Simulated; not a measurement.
# GaH3+ (doublet): correlated methods under varied settings at distance Ga1–H3 = 2.428 Å

Aim: run GaH3+ (doublet) at one geometry under a spread of methods and options, and see what each costs and gives.

Method: the settings change from run to run; program: unnamed code, Gaussian basis.

37 further runs of the same task are left out: 23 for a known fault of the program, 12 that didn't finish, 2 set aside as unsound or not needed. Runs told in other sessions of the task aren't counted.

## 1. The system

The geometry derives from a PBE0/def2-TZVP stationary point (not a proven minimum). One bond is set to the value named and the two fragments are kept rigid. No spin-orbit coupling is included. The filled d shell of Ga may be among the frozen orbitals whatever the setting's name suggests.

4 atoms, charge 1, spin multiplicity 2.

Atoms are counted from 1 here; the program's logs count them from 0.

Bond lengths: Ga1–H4 1.532 Å.

## 2. CASCI(1,8)/6-31G

The input, in.yaml:

```yaml
crystal:
  periodic: [false, false, false]
  atoms:
    - {symbol: Ga, position_ang: [0.000000, 0.024344, 0.012374]}
    - {symbol: H, position_ang: [0.000000, -2.048247, 0.012374]}
    - {symbol: H, position_ang: [0.000000, 0.217857, -2.407902]}
    - {symbol: H, position_ang: [0.000000, 0.146449, 1.539544]}
basis:
  gaussian: {orbitals: 6-31G}
total_charge: 1
magnetization: {spin_polarized: false, initial_magnetization: 1}
hamiltonian: {pseudopotentials: {relativity: scalar}}
correlation: {active_space: {window: {electrons: 1, orbitals: 8}, fixed_orbitals: true}}
accuracy: high
scf: {lower_state_search: off}
output: {forces: true}
```

Started as:

```
dft run in.yaml --threads 1 --pin off --events-out ev --progress --plain --max-ram 2393MiB
```

What it wrote:

```text
Functional definition: HF
  name "HF"
  cite "Fock, Z. Phys. 61, 126 (1930) doi:10.1007/BF01340294"
  parent pbe
  exchange = exact_x
  correlation = 0
these checks for a lower state are left out or cut short: starts, cluster_reference, orbital_swaps, neighbouring_geometries, increment
584 factors; integrals over basis functions are off by at most 3.8e-9 eV
mean field evaluation 1: about -52772.9327 eV, gradient 8.2e0 eV
mean field evaluation 2: about -52772.9509 eV, gradient 8.3e0 eV
mean field evaluation 4: about -52773.5905 eV, gradient 1.7e0 eV
mean field evaluation 8: about -52774.0080 eV, gradient 1.4e0 eV
mean field evaluation 16: about -52774.1140 eV, gradient 2.0e-6 eV
mean field -52774.11401752 eV, -1939.4129185646 hartree, gradient 1.6e-8 eV, S^2 0.750000; 0 other end points of the search recorded, 0 dependent functions left out
reference -52774.11401752 eV, -1939.4129185646 hartree; 17, 16 occupied and 18, 19 virtual orbitals, 584 factors
state -52774.11401752 eV, -1939.4129185646 hartree
the calculation of the forces begins
Total energy: -52774.11401752 eV, -1939.4129185646 hartree
Relativity: scalar
Atom 0 at     0.000000     0.024344     0.012374 Å, force    -0.000000     0.665588    -3.417898 eV/Å
Atom 1 at     0.000000    -2.048247     0.012374 Å, force    -0.000000    -0.466577    -0.074041 eV/Å
Atom 2 at     0.000000     0.217857    -2.407902 Å, force     0.000000    -0.283817     3.313220 eV/Å
Atom 3 at     0.000000     0.146449     1.539544 Å, force     0.000000     0.084807     0.178719 eV/Å
Dipole moment:     0.000000    -0.128651    -0.079877 e Å
Checks for a lower state left out: starts, cluster_reference, orbital_swaps, neighbouring_geometries, increment
```

It took 0.96 s on 1 thread of Arm Neoverse V1, shared host.

From the report: 6 determinants; active occupations 1.00, 0.00, 0.00, 0.00, 0.00, 0.00, 0.00, 0.00. With so small a space the active step adds no correlation: the energy is the mean field's.

## 3. MP2 on UHF/cc-pVDZ

The input, in.yaml:

```yaml
crystal:
  periodic: [false, false, false]
  atoms:
    - {symbol: Ga, position_ang: [0.000000, 0.024344, 0.012374]}
    - {symbol: H, position_ang: [0.000000, -2.048247, 0.012374]}
    - {symbol: H, position_ang: [0.000000, 0.217857, -2.407902]}
    - {symbol: H, position_ang: [0.000000, 0.146449, 1.539544]}
basis:
  gaussian: {orbitals: cc-pVDZ}
total_charge: 1
magnetization: {spin_polarized: true, initial_magnetization: 1}
correlation: {method: mp2, electrons: outside_noble_gas}
```

Launched as before.

What it wrote:

```text
Functional definition: HF
  name "HF"
  cite "Fock, Z. Phys. 61, 126 (1930) doi:10.1007/BF01340294"
  parent pbe
  exchange = exact_x
  correlation = 0
450 factors; integrals over basis functions are off by at most 1.4e-3 eV
mean field evaluation 1: about -52366.8340 eV, gradient 6.9e0 eV
mean field evaluation 2: about -52366.8396 eV, gradient 6.9e0 eV
mean field evaluation 4: about -52368.1358 eV, gradient 2.7e0 eV
mean field evaluation 8: about -52368.6971 eV, gradient 3.0e-1 eV
mean field evaluation 16: about -52367.4064 eV, gradient 8.5e0 eV
mean field evaluation 32: about -52368.4357 eV, gradient 2.5e-6 eV
mean field evaluation 64: about -52367.0141 eV, gradient 5.6e0 eV
mean field -52368.70157885 eV, -1924.5142862420 hartree, gradient 2.5e-6 eV, S^2 1.326049; 6 other end points of the search recorded, 0 dependent functions left out
14 core orbitals not correlated: weight in the atoms' cores, before any rotation towards them, 0.998 or more for the frozen orbitals, at most 0.001 for the correlated occupied ones
reference -52368.70157885 eV, -1924.5142862420 hartree; 3, 2 occupied and 25, 26 virtual orbitals, 450 factors
second order -1.03467358 eV of doubles, -0.00000000 eV of singles
Total energy: -52369.73625243 eV, -1924.5523097946 hartree
```

Wall time 1.2 s (1 thread of Arm Neoverse V1, shared host).

From the report: ⟨S²⟩ of the determinant 1.326 (pure doublet: 0.75). The determinant of MP2 (⟨S²⟩ 1.33) is far from a pure spin state, so its energy mixes those of several spin states; that is harmless only where they are near-degenerate.

## 4. NEVPT2(1,9)/def2-SVP

Changes to in.yaml since step 3:

```diff
@@ -8,5 +8,5 @@
 basis:
-  gaussian: {orbitals: cc-pVDZ}
+  gaussian: {orbitals: def2-SVP, point_charges: [{charge: 0.50, position_ang: [4.618, -0.731, -0.340]}]}
 total_charge: 1
-magnetization: {spin_polarized: true, initial_magnetization: 1}
-correlation: {method: mp2, electrons: outside_noble_gas}
+magnetization: {spin_polarized: false, initial_magnetization: 1}
+correlation: {method: sc_nevpt2, electrons: outside_noble_gas, active_space: {window: {electrons: 1, orbitals: 9}}}
```

Same command.

What it wrote:

```text
Functional definition: HF
  name "HF"
  cite "Fock, Z. Phys. 61, 126 (1930) doi:10.1007/BF01340294"
  parent pbe
  exchange = exact_x
  correlation = 0
476 factors; integrals over basis functions are off by at most 1.1e-3 eV
mean field evaluation 1: about -52359.3303 eV, gradient 7.9e0 eV
mean field evaluation 2: about -52359.3338 eV, gradient 7.9e0 eV
mean field evaluation 4: about -52360.0115 eV, gradient 1.6e0 eV
mean field evaluation 8: about -52359.8445 eV, gradient 2.7e0 eV
mean field evaluation 16: about -52360.5419 eV, gradient 3.0e-2 eV
mean field -52360.54196945 eV, -1924.2144261272 hartree, gradient 9.5e-7 eV, S^2 0.750000; 1 other end points of the search recorded, 0 dependent functions left out
reference -52360.54196945 eV, -1924.2144261272 hartree; 17, 16 occupied and 30, 31 virtual orbitals, 476 factors
state -52360.54196945 eV, -1924.2144261272 hartree
state -52360.54196945 eV, -1924.2144261272 hartree; corrected -52362.00258786 eV, -1924.2681028637 hartree
state -52360.16466365 eV, -1924.2005603948 hartree
state -52360.16466365 eV, -1924.2005603948 hartree; corrected -52361.66003233 eV, -1924.2555141804 hartree
state -52360.54196945 eV, -1924.2144261272 hartree; corrected -52362.00258786 eV, -1924.2681028637 hartree
WARN: 8 active orbitals are nearly empty or full. The corrections depend on them more than the energy does, and are more stable in an active space without them
Total energy: -52362.00258786 eV, -1924.2681028637 hartree
```

Run time: 5.5 s. Hardware: 1 thread of Arm Neoverse V1, shared host.

From the report: 9 determinants; active occupations 1.00, 0.00, 0.00, 0.00, 0.00, 0.00, 0.00, 0.00, 0.00. The report marks this result as in doubt.

## 5. HF (ROHF)/def2-SVPD

The input, in.yaml:

```yaml
crystal:
  periodic: [false, false, false]
  atoms:
    - {symbol: Ga, position_ang: [0.000000, 0.024344, 0.012374]}
    - {symbol: H, position_ang: [0.000000, -2.048247, 0.012374]}
    - {symbol: H, position_ang: [0.000000, 0.217857, -2.407902]}
    - {symbol: H, position_ang: [0.000000, 0.146449, 1.539544]}
basis:
  gaussian: {orbitals: def2-SVPD}
total_charge: 1
magnetization: {spin_polarized: false, initial_magnetization: 1}
hamiltonian: {xc: hf}
scf: {lower_state_search: off}
output: {orbitals: {seedname: orbitals}}
```

The command is unchanged.

What it wrote:

```text
Functional definition: HF
  name "HF"
  cite "Fock, Z. Phys. 61, 126 (1930) doi:10.1007/BF01340294"
  parent pbe
  exchange = exact_x
  correlation = 0
these checks for a lower state are left out or cut short: stability, starts, cluster_reference, orbital_swaps, neighbouring_geometries, increment
601 factors; integrals over basis functions are off by at most 1.6e-3 eV
mean field evaluation 1: about -52360.9401 eV, gradient 7.9e0 eV
mean field evaluation 2: about -52360.9407 eV, gradient 7.9e0 eV
mean field evaluation 4: about -52361.6319 eV, gradient 1.6e0 eV
mean field evaluation 8: about -52361.4282 eV, gradient 3.0e0 eV
mean field evaluation 16: about -52362.1580 eV, gradient 3.6e-2 eV
mean field -52362.15802782 eV, -1924.2738151770 hartree, gradient 1.5e-6 eV, S^2 0.750000; 0 other end points of the search recorded, 0 dependent functions left out
reference -52362.15802782 eV, -1924.2738151770 hartree; 17, 16 occupied and 45, 46 virtual orbitals, 601 factors
Total energy: -52362.15802782 eV, -1924.2738151770 hartree
Checks for a lower state left out: stability, starts, cluster_reference, orbital_swaps, neighbouring_geometries, increment
```

It took 0.57 s on 1 thread of Arm Neoverse V1, shared host.

## 6. CCSDT(Q) on ROHF/def2-mTZVP

Changes to in.yaml since step 5:

```diff
@@ -8,7 +8,5 @@
 basis:
-  gaussian: {orbitals: def2-SVPD}
+  gaussian: {orbitals: def2-mTZVP}
 total_charge: 1
 magnetization: {spin_polarized: false, initial_magnetization: 1}
-hamiltonian: {xc: hf}
-scf: {lower_state_search: off}
-output: {orbitals: {seedname: orbitals}}
+correlation: {method: ccsdt_q, electrons: outside_noble_gas}
```

Launched as before.

What it wrote:

```text
Functional definition: HF
  name "HF"
  cite "Fock, Z. Phys. 61, 126 (1930) doi:10.1007/BF01340294"
  parent pbe
  exchange = exact_x
  correlation = 0
729 factors; integrals over basis functions are off by at most 2.3e-7 eV
mean field evaluation 1: about -52367.5219 eV, gradient 8.3e0 eV
mean field evaluation 2: about -52367.5225 eV, gradient 8.3e0 eV
mean field evaluation 4: about -52368.2175 eV, gradient 1.8e0 eV
mean field evaluation 8: about -52368.5283 eV, gradient 3.2e0 eV
mean field evaluation 16: about -52368.7383 eV, gradient 5.3e-4 eV
mean field evaluation 32: about -52368.7383 eV, gradient 1.2e-2 eV
mean field evaluation 64: about -52368.3567 eV, gradient 2.9e-2 eV
mean field -52368.73827609 eV, -1924.5156348407 hartree, gradient 9.1e-7 eV, S^2 0.750000; 4 other end points of the search recorded, 0 dependent functions left out
mean field evaluation 96: about -52369.5013 eV, gradient 9.4e-2 eV
mean field evaluation 128: about -52369.0812 eV, gradient 4.8e0 eV
mean field evaluation 160: about -52367.6798 eV, gradient 4.8e0 eV
determinant -52368.73827609 eV, -1924.5156348407 hartree, with singles and doubles -52371.11386613 eV, -1924.6029361642 hartree
determinant -52368.35673878 eV, -1924.5016136029 hartree, with singles and doubles -52370.89501805 eV, -1924.5948936457 hartree
determinant -52368.07437963 eV, -1924.4912370955 hartree, with singles and doubles -52371.09940062 eV, -1924.6024045668 hartree
determinant -52368.73827609 eV, -1924.5156348407 hartree, with singles and doubles -52371.10936534 eV, -1924.6027707633 hartree
determinant -52368.35673878 eV, -1924.5016136029 hartree, with singles and doubles -52370.94734123 eV, -1924.5968164872 hartree
determinant -52368.07437963 eV, -1924.4912370955 hartree, with singles and doubles -52371.10298079 eV, -1924.6025361353 hartree
determinant -52368.73827609 eV, -1924.5156348407 hartree, with singles and doubles -52371.11564483 eV, -1924.6030015303 hartree
determinant -52368.35673878 eV, -1924.5016136029 hartree, with singles and doubles -52371.06634046 eV, -1924.6011896282 hartree
determinant -52368.07437963 eV, -1924.4912370955 hartree, with singles and doubles -52371.11006030 eV, -1924.6027963025 hartree
determinant -52367.99615214 eV, -1924.4883622885 hartree, with singles and doubles -52371.12663637 eV, -1924.6034054618 hartree
determinant -52367.99615214 eV, -1924.4883622885 hartree, with singles and doubles -52371.12716551 eV, -1924.6034249075 hartree
unrestricted determinant -52369.50161962 eV, -1924.5436871980 hartree, S^2 1.3301
14 core orbitals not correlated: weight in the atoms' cores, before any rotation towards them, 0.999 or more for the frozen orbitals, at most 0.001 for the correlated occupied ones
reference -52368.73827609 eV, -1924.5156348407 hartree; 3, 2 occupied and 28, 29 virtual orbitals, 729 factors
second order -1.47389008 eV of doubles, -0.01787775 eV of singles
cycle   1  -1.92295892 eV  change   -4.3e-1 eV  update   9.2e-2
cycle   2  -2.36997687 eV  change   -4.5e-1 eV  update   5.6e-2
cycle   3  -2.40622169 eV  change   -3.6e-2 eV  update   2.1e-2
cycle   4  -2.43729960 eV  change   -3.1e-2 eV  update   1.4e-2
cycle   5  -2.46559206 eV  change   -2.8e-2 eV  update   1.0e-2
cycle   6  -2.46110917 eV  change    4.5e-3 eV  update   6.8e-3
cycle   7  -2.46745612 eV  change   -6.3e-3 eV  update   5.3e-3
cycle   8  -2.48001309 eV  change   -1.3e-2 eV  update   3.7e-3
cycle   9  -2.47382728 eV  change    6.2e-3 eV  update   2.2e-3
cycle  10  -2.47809134 eV  change   -4.3e-3 eV  update   1.6e-3
cycle  11  -2.47712563 eV  change    9.7e-4 eV  update   1.1e-3
cycle  12  -2.47741308 eV  change   -2.9e-4 eV  update   6.0e-4
cycle  13  -2.47736870 eV  change    4.4e-5 eV  update   4.1e-4
cycle  14  -2.47753537 eV  change   -1.7e-4 eV  update   2.6e-4
cycle  15  -2.47773373 eV  change   -2.0e-4 eV  update   1.4e-4
cycle  16  -2.47776833 eV  change   -3.5e-5 eV  update   6.8e-5
cycle  17  -2.47775897 eV  change    9.4e-6 eV  update   3.6e-5
cycle  18  -2.47775375 eV  change    5.2e-6 eV  update   2.5e-5
cycle  19  -2.47775877 eV  change   -5.0e-6 eV  update   1.4e-5
cycle  20  -2.47777199 eV  change   -1.3e-5 eV  update   5.9e-6
cycle  21  -2.47777432 eV  change   -2.3e-6 eV  update   3.2e-6
cycle  22  -2.47777349 eV  change    8.3e-7 eV  update   2.2e-6
cycle  23  -2.47777161 eV  change    1.9e-6 eV  update   1.4e-6
cycle  24  -2.47777070 eV  change    9.1e-7 eV  update   1.0e-6
cycle  25  -2.47777020 eV  change    5.0e-7 eV  update   7.7e-7
cycle  26  -2.47777052 eV  change   -3.2e-7 eV  update   5.5e-7
cycle  27  -2.47777054 eV  change   -2.7e-8 eV  update   3.5e-7
cycle  28  -2.47777017 eV  change    3.8e-7 eV  update   2.6e-7
cycle  29  -2.47776999 eV  change    1.8e-7 eV  update   1.6e-7
perturbative correction -0.00216290 eV, -0.0000794849 hartree
Total energy: -52371.21820897 eV, -1924.6067706931 hartree
```

Wall time 11 s (1 thread of Arm Neoverse V1, shared host).

From the report: correlation -2.4799 eV; T1 0.069; largest double amplitude 0.26.

(Part 1 of 2 ends here.)
